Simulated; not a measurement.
# TbHg3 (P6_3/mmc): conversion between chain and input file

The task is a conversion between chain and input file, for TbHg3 (P6_3/mmc).

Program: an electronic-structure code through its Python package. These are calculated values, not measurements.

**1. Starting point**

The structure is hexagonal, space group P6_3/mmc (No. 194). The conventional cell has a = 6.625 Å, b = 6.625 Å, c = 4.949 Å, α = 90.00°, β = 90.00°, γ = 120.00°. Tb (site symmetry -6m2) is surrounded by 12 Hg at 3.14 to 3.31 Å. Hg (site symmetry mm2) is surrounded by 8 Hg at 3.12 to 3.34 Å and 4 Tb at 3.14 to 3.31 Å.

No structure file is read: the coordinates are typed or built in the script.

**2. The script**

convert_tbhg3.py reads:

```python
# -*- coding: utf-8 -*-
'''Chain to YAML and back, for TbHg3.'''

from pathlib import Path

import dft as az


def main():
    lattice = az.Lattice.of(
        [6.6248, 0.0, 0.0],
        [-3.3124, 5.7372, 0.0],
        [0.0, 0.0, 4.9494],
    )
    sites = [
        ('Tb', [1 / 3, 2 / 3, 0.75], 4.2),
        ('Tb', [2 / 3, 1 / 3, 0.25], -4.2),
        ('Hg', [0.1653, 0.3307, 0.25], 0.0),
        ('Hg', [0.6693, 0.8347, 0.25], 0.0),
        ('Hg', [0.1653, 0.8347, 0.25], 0.0),
        ('Hg', [0.8347, 0.6693, 0.75], 0.0),
        ('Hg', [0.3307, 0.1653, 0.75], 0.0),
        ('Hg', [0.8347, 0.1653, 0.75], 0.0),
    ]
    xtal = az.Crystal(lattice=lattice)
    for symbol, position, moment in sites:
        xtal = xtal.atom(symbol, position, moment=moment or None)

    model = (
        xtal.calculation()
        .functional('rpbe')
        .accuracy('high')
        .kpoints(length=27)
        .occupations('Methfessel-Paxton')
        .spin(az.SpinTreatment.COLLINEAR)
        .scf(tolerance=1e-06, extra_bands=16)
        .optics(broadening_width=0.1)
    )
    Path('written.yaml').write_text(model.to_yaml())
    back = az.Calculation.from_yaml('written.yaml')
    print(back.to_python())
    print('same input:', back.to_yaml() == model.to_yaml())


if __name__ == '__main__':
    main()
```

**3. Running it**

The run is started by

```
> python convert_tbhg3.py
```

The log of the run:

```text
(
    az.Lattice.of(((6.6248, 0.0, 0.0), (-3.3124, 5.7372, 0.0), (0.0, 0.0, 4.9494)))
    .atom("Tb", (0.3333333333333333, 0.6666666666666666, 0.75), moment=4.2)
    .atom("Tb", (0.6666666666666666, 0.3333333333333333, 0.25), moment=-4.2)
    .atom("Hg", (0.1653, 0.3307, 0.25))
    .atom("Hg", (0.6693, 0.8347, 0.25))
    .atom("Hg", (0.1653, 0.8347, 0.25))
    .atom("Hg", (0.8347, 0.6693, 0.75))
    .atom("Hg", (0.3307, 0.1653, 0.75))
    .atom("Hg", (0.8347, 0.1653, 0.75))
    .calculation()
    .accuracy("high")
    .kpoints(5, 5, 5)
    .functional("rpbe")
    .spin("collinear")
    .scf(extra_bands=16, tolerance=1e-06)
    .occupations(method="methfessel_paxton")
    .optics(broadening_width=0.1)
)

same input: True
```

Wall time 0.3 s (1 thread of Arm Neoverse V2, shared host).

File written.yaml afterwards:

```yaml
crystal:
  lattice:
    - [6.6248, 0.0, 0.0]
    - [-3.3124, 5.7372, 0.0]
    - [0.0, 0.0, 4.9494]
  atoms:
    - { symbol: Tb, position: [0.3333333333333333, 0.6666666666666666, 0.75], spin: 4.2 }
    - { symbol: Tb, position: [0.6666666666666666, 0.3333333333333333, 0.25], spin: -4.2 }
    - { symbol: Hg, position: [0.1653, 0.3307, 0.25] }
    - { symbol: Hg, position: [0.6693, 0.8347, 0.25] }
    - { symbol: Hg, position: [0.1653, 0.8347, 0.25] }
    - { symbol: Hg, position: [0.8347, 0.6693, 0.75] }
    - { symbol: Hg, position: [0.3307, 0.1653, 0.75] }
    - { symbol: Hg, position: [0.8347, 0.1653, 0.75] }
accuracy: high
kpoints:
  mp_grid:
    grid: [5, 5, 5]
hamiltonian:
  xc: rpbe
magnetization:
  spin_polarized: true
scf:
  n_extra_bands: 16
  convergence:
    dr2_threshold: 1.0e-06
  occupations:
    method: methfessel_paxton
output:
  optics:
    sigma: 0.1
```

**4. What came out**

| quantity | value |
| --- | --- |
| runs of the engine | 0 |

What this shows: The script starts no self-consistent run: it reads, plans or converts the input. The input is only written out: it wasn't run, and its settings aren't tested. The structure comes from a database and needn't be a stable phase.
